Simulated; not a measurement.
# Sc3SnC (Pm-3m): a run that goes wrong, beside a sound one

Two runs on Sc3SnC: the first has a flaw, the second is sound.

All numbers are computed with an electronic-structure code; they aren't measurements. Logs are shortened: lines on timing, memory, paths and dates and some standing lists are left out, and cuts for length are marked.

### 1 The structure

Symmetry: Pm-3m, No. 221, cubic system. The conventional cell has a = 4.530 Å, b = 4.530 Å, c = 4.530 Å, α = 90.00°, β = 90.00°, γ = 90.00°. Around Sn (site symmetry m-3m) lie 12 Sc at 3.20 Å. Around Sc (site symmetry 4/mmm) lie 2 C at 2.27 Å. C (site symmetry m-3m) has 6 Sc at 2.27 Å as nearest neighbours.

The cell comes from a database or a generator and needn't be the stable form of this composition.

### 2 A run with an altered input

input.yaml reads:

```yaml
crystal:
  lattice:
    - [4.53027743, 0.0, 0.0]
    - [0.0, 4.53027743, 0.0]
    - [0.0, 0.0, 4.53027743]
  atoms:
    - { symbol: Sn, position: [0.0, 0.0, 0.0] }
    - { symbol: Sc, position: [0.5, 0.0, 0.5] }
    - { symbol: Sc, position: [0.5, 0.5, 0.0] }
    - { symbol: Sc, position: [0.0, 0.5, 0.5] }
    - { symbol: C, position: [0.5, 0.5, 0.5] }
hamiltonian:
  xc: pbesol
  pseudopotentials: { kind: paw }
  hubbard: { sites: [{ species: Sn, l: f, u_eff: 30.0 }] }
kpoints:
  mp_grid: { grid: [6, 6, 6] }
  band_path:
    path:
      - [[0.0, 0.0, 0.0], [0.0, 0.5, 0.0], [0.5, 0.5, 0.0], [0.0, 0.0, 0.0], [0.5, 0.5, 0.5], [0.0, 0.5, 0.0]]
      - [[0.5, 0.5, 0.0], [0.5, 0.5, 0.5]]
    npoints: 14
scf:
  occupations: { method: fermi_dirac, width: 0.05 }
  n_extra_bands: 12
  max_iter: 50
output:
  forces: true
  stress: true
  eigenvalues: true
  fatbands: false
```

Potentials or basis: built-in PAW.

Launch:

```bash
> dft run input.yaml --threads 2 --pin off --max-ram 5632MiB --backend cpu --events-out ev --progress --plain --runs-dir out
```

The program printed:

```text
Error: inconsistent input (hamiltonian.hubbard.sites[].l, hamiltonian.hubbard.sites[].shell): the file of Sn doesn't list 4f, and it can't be added: PBE doesn't bind the shell 4f of the free atom, whose level lies at +1.05 eV. Type an atom or ion with it (hamiltonian.pseudopotentials.projection_atoms), take another file or name another shell
```

Run time: 0.15 s. Hardware: 2 threads of Arm Neoverse V2, shared host; peak memory 0.087 GiB.

The input was rejected before any iteration. The input was made wrong on purpose: a U on a shell that isn't there (hamiltonian.hubbard = {"sites": [{"species": "Sn", "l": "f", "u_eff": 30.0}]}).

### 3 Band structure, PBEsol

Changes to input.yaml since step 2:

```diff
@@ -14,3 +14,2 @@
   pseudopotentials: { kind: paw }
-  hubbard: { sites: [{ species: Sn, l: f, u_eff: 30.0 }] }
 kpoints:
@@ -25,3 +24,2 @@
   n_extra_bands: 12
-  max_iter: 50
 output:
@@ -30,2 +28,2 @@
   eigenvalues: true
-  fatbands: false
+  fatbands: true
```

Potentials or basis: built-in PAW.

Launch:

```bash
> dft run input.yaml --threads 2 --pin off --max-ram 5632MiB --backend cpu --events-out ev --progress --plain --runs-dir out
```

It took 7.4 s on 2 threads of Arm Neoverse V2, shared host; peak memory 0.42 GiB.

Results (log left out):

```
Free energy            : -12534.8489 eV
Pressure               : -3.3 GPa
Band gap on the k mesh : none (metal or under the smearing width)
```

Levels at the corners of the path, in eV from the Fermi level:
```tsv
point	band 21	band 22	band 23	band 24	band 25	band 26	band 27	band 28	band 29	band 30
Γ	-1.87	-1.87	-1.11	-1.11	-0.54	-0.54	-0.54	0.94	0.94	0.94
X	-2.87	-1.93	-1.93	-1.66	-1.66	-0.13	0.01	1.14	1.45	2.05
M	-4.48	-2.41	-2.18	-2.18	-1.79	0.85	0.85	1.10	1.10	1.26
Γ	-1.87	-1.87	-1.11	-1.11	-0.54	-0.54	-0.54	0.94	0.94	0.94
R	-4.12	-4.12	-2.35	-2.35	-2.35	0.76	0.76	0.76	1.22	1.22
X	-2.87	-1.93	-1.93	-1.66	-1.66	-0.13	0.01	1.14	1.45	2.05
M	-4.48	-2.41	-2.18	-2.18	-1.79	0.85	0.85	1.10	1.10	1.26
R	-4.12	-4.12	-2.35	-2.35	-2.35	0.76	0.76	0.76	1.22	1.22
```

Caveat: spin-orbit coupling is left out, which moves the levels of the heavy elements; the PAW data sets come from PBE, with cores solved anew for the run's functional, which leaves a small shift of forces and pressure.
